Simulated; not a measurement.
# ScAs: the cost of one run

Method: reference: DFT, PBE, plane waves, PAW.

5 further runs of the same task are left out: 5 that didn't finish.

## (1) The structure to begin with

The structure is cubic, space group Fm-3m (No. 225). Conventional cell: a = 5.474 Å, b = 5.474 Å, c = 5.474 Å, α = 90.00°, β = 90.00°, γ = 90.00°. Sc (site symmetry m-3m) is surrounded by 6 As at 2.74 Å. As (site symmetry m-3m) is surrounded by 6 Sc at 2.74 Å.

As a file:

```
CELL_PARAMETERS angstrom
0.00000 2.73711 2.73711
2.73711 0.00000 2.73711
2.73711 2.73711 0.00000
ATOMIC_POSITIONS crystal
Sc 0.00000 0.00000 0.00000
As 0.50000 0.50000 0.50000
```

## (2) The reference run

The input, input.yaml:

```yaml
crystal:
  lattice:
    - [0.0, 2.7371058952, 2.7371058952]
    - [2.7371058952, 0.0, 2.7371058952]
    - [2.7371058952, 2.7371058952, 0.0]
  atoms:
    - { symbol: Sc, position: [0.0, 0.0, 0.0] }
    - { symbol: As, position: [0.5, 0.5, 0.5] }
kpoints:
  mp_grid: { grid: [6, 6, 6] }
hamiltonian:
  xc: pbe
scf:
  occupations: { method: fermi_dirac, width: 0.02 }
  n_extra_bands: 4
output:
  forces: true
  stress: true
  eigenvalues: true
```

Launch:

```console
$ dft run input.yaml --threads 4 --pin off --max-ram 3686MiB --backend cpu --events-out ev --progress --plain --runs-dir out
```

Q: Estimate wall time and peak memory on 4 threads of an x86-64 CPU, shared host.

About 1.9 s, with a peak of 0.34 GiB.
